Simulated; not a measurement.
# Cs in [Xe] 6s1: an all-electron calculation

Aim: the levels, the sizes of the orbitals and the parts of the energy of neutral caesium.

The numbers are computed with a radial shooting solver on a logarithmic mesh, Libxc functionals (scalar-relativistic Kohn-Sham, BLYP, spin-polarised, spherical densities, point nucleus; open shells are filled with parallel spins first), except any that are marked as measured or tabulated.

**Measured values to compare with.**

From NIST: ionisation energy of Cs 3.89391 eV.

The runs below are set against these values where they give the same quantity.

**1. Starting point**

- element: caesium (Z = 55)
- charge: 0
- electrons: 55
- configuration: [Xe] 6s1

Outer shells as boxes (Hund's rule):

Cs
```
[Xe] core
6s [↑ ]
```

In the logs a row gives level, spin channel, occupation and eigenvalue; Etot, Ekin, Encl (electron-nucleus), Eh (Hartree) and Exc are energies, all in hartree; err is the last residual, it the number of iterations.

**2. The calculation**

The run's settings:

```text
Z 55
configuration [Xe] 6s1 5d0 6p0 7s0
relativity scalar-relativistic
functional b88,lyp
spin polarised
nucleus point
c 137.035999084
```

Started as:

```console
> python run_ks.py task.json out
```

The same process makes all the runs of this session.

Output:

```text
1s      1   1.0000       -1315.80805235
2s      1   1.0000        -206.39003612
2p      1   3.0000        -185.14975651
3s      1   1.0000         -42.88938947
3p      1   3.0000         -36.05584972
3d      1   5.0000         -26.02316452
4s      1   1.0000          -8.07957263
4p      1   3.0000          -5.89482654
4d      1   5.0000          -2.71648871
5s      1   1.0000          -0.97327003
5p      1   3.0000          -0.48664579
6s      1   1.0000          -0.07900133
5d      1   0.0000          -0.01355201
6p      1   0.0000          -0.02633762
7s      1   0.0000          -0.00520372
1s      2   1.0000       -1315.80788204
2s      2   1.0000        -206.38992618
2p      2   3.0000        -185.14965041
3s      2   1.0000         -42.88923159
3p      2   3.0000         -36.05568992
3d      2   5.0000         -26.02301515
4s      2   1.0000          -8.07925473
4p      2   3.0000          -5.89447377
4d      2   5.0000          -2.71600010
5s      2   1.0000          -0.97211329
5p      2   3.0000          -0.48483036
6s      2   0.0000          -0.06416257
5d      2   0.0000          -0.00180570
6p      2   0.0000          -0.01208968
7s      2   0.0000          -0.00227424
Etot -7787.631822863012
Ekin 8205.75530382485
Encl -18845.304478001122
Eh 3044.6062350427937
Exc -192.68888372953234
err 1.0868449130065088e-09
it 14
```

Residual by iteration: 2.8e+00, 1.8e+00, 2.9e-01, 9.1e-03, 2.4e-03, 2.8e-04, 8.9e-05, 4.3e-06, 7.5e-07, 1.4e-07, 9.7e-08, 5.1e-08, 1.1e-09, 1.1e-09.

**3. Shells**

Radial moments (bohr):

```csv
level,occupation,energy (eV),<r>,outermost maximum (interpolated),90 % within,nodes
1s up,1,-35805,0.02611,0.0168,0.0470,0
1s down,1,-35805,0.02611,0.0168,0.0470,0
2s up,1,-5616.2,0.1121,0.0949,0.173,1
2s down,1,-5616.2,0.1121,0.0949,0.173,1
2p up,3,-5038.2,0.09820,0.0762,0.160,0
2p down,3,-5038.2,0.09820,0.0762,0.160,0
3s up,1,-1167.1,0.2991,0.273,0.439,2
3s down,1,-1167.1,0.2991,0.273,0.439,2
3p up,3,-981.13,0.2971,0.267,0.445,1
3p down,3,-981.13,0.2971,0.267,0.445,1
3d up,5,-708.13,0.2736,0.220,0.429,0
3d down,5,-708.12,0.2736,0.220,0.429,0
4s up,1,-219.86,0.6947,0.642,1.000,3
4s down,1,-219.85,0.6947,0.642,1.000,3
4p up,3,-160.41,0.7395,0.673,1.08,2
4p down,3,-160.40,0.7395,0.673,1.08,2
4d up,5,-73.919,0.8370,0.721,1.27,1
4d down,5,-73.906,0.8370,0.721,1.27,1
5s up,1,-26.484,1.739,1.54,2.52,4
5s down,1,-26.453,1.738,1.54,2.52,4
5p up,3,-13.242,2.096,1.78,3.11,3
5p down,3,-13.193,2.090,1.78,3.10,3
6s up,1,-2.150,5.557,4.69,8.26,5
6p up,0,-0.717,8.049,6.53,12.2,4
5d up,0,-0.369,6.246,3.80,10.9,2
```

The radial density on a logarithmic grid:

```csv
r (bohr),4πr²ρ (e/bohr)
0.00127,3.371
0.00206,7.544
0.00336,15.98
0.00552,31.24
0.00898,52.20
0.0146,69.58
0.0240,68.79
0.0392,63.55
0.0638,86.47
0.104,84.79
0.171,69.39
0.278,71.27
0.453,27.27
0.744,29.27
1.21,9.417
1.97,4.944
3.21,1.045
5.28,0.2387
8.60,0.05136
```

Electron localisation function: r (bohr), ELF and a bar.

```
 0.000912  1.00 ##############################
  0.00149  1.00 ##############################
  0.00244  1.00 ##############################
  0.00397  1.00 ##############################
  0.00647  1.00 ##############################
   0.0105  0.99 ##############################
   0.0173  0.93 ############################
   0.0282  0.52 ################
   0.0459  0.37 ###########
   0.0755  0.74 ######################
    0.123  0.44 #############
    0.200  0.58 #################
    0.326  0.64 ###################
    0.536  0.42 #############
    0.873  0.67 ####################
     1.42  0.34 ##########
     2.33  0.77 #######################
     3.80  0.16 #####
     6.20  0.96 #############################
     10.1  1.00 ##############################
```

Slater integrals of the outer shells (eV):

```csv
integral,shells,value
F0,"6s, 6s",4.423
F0,"6s, 5p",5.580
G1,"6s, 5p",0.395
F0,"6s, 5s",5.662
G0,"6s, 5s",0.191
F0,"6s, 4d",5.867
G2,"6s, 4d",0.118
F0,"6s, 6p",3.537
G1,"6s, 6p",1.994
F0,"5p, 5p",11.718
```

X-ray form factor f at sin θ/λ (1/Å): 0.05: 53.59, 0.15: 47.29, 0.25: 40.74, 0.4: 33.24, 0.6: 26.07, 1: 17.89, 1.5: 12.81.

**4. Results**

```
                        quantity                   value
                    total energy      -7787.6318 hartree
exchange-correlation share of it                  2.47 %
                            −T/E                  1.0537
          highest occupied level        6s up, -2.150 eV
    most extended occupied level  6s up, <r> = 5.56 bohr
 radius at density 0.001 e/bohr³               4.78 bohr
    maxima of the radial density                       4
         ionisation energy, NIST         3.894 (exp.) eV
```

What this shows: 6 principal shells are occupied and 4 maxima appear in the radial density; where shells overlap, one shows as a shoulder or not at all. Relativity lifts −T/E to 1.054. The top level binds by 2.150 eV, 55 % of the NIST ionisation energy of 3.894 eV; the potential of a semilocal functional falls off too fast, so its top eigenvalue is too shallow. 

Run time: the run behind this took 0.36 s on one thread (processor not recorded).
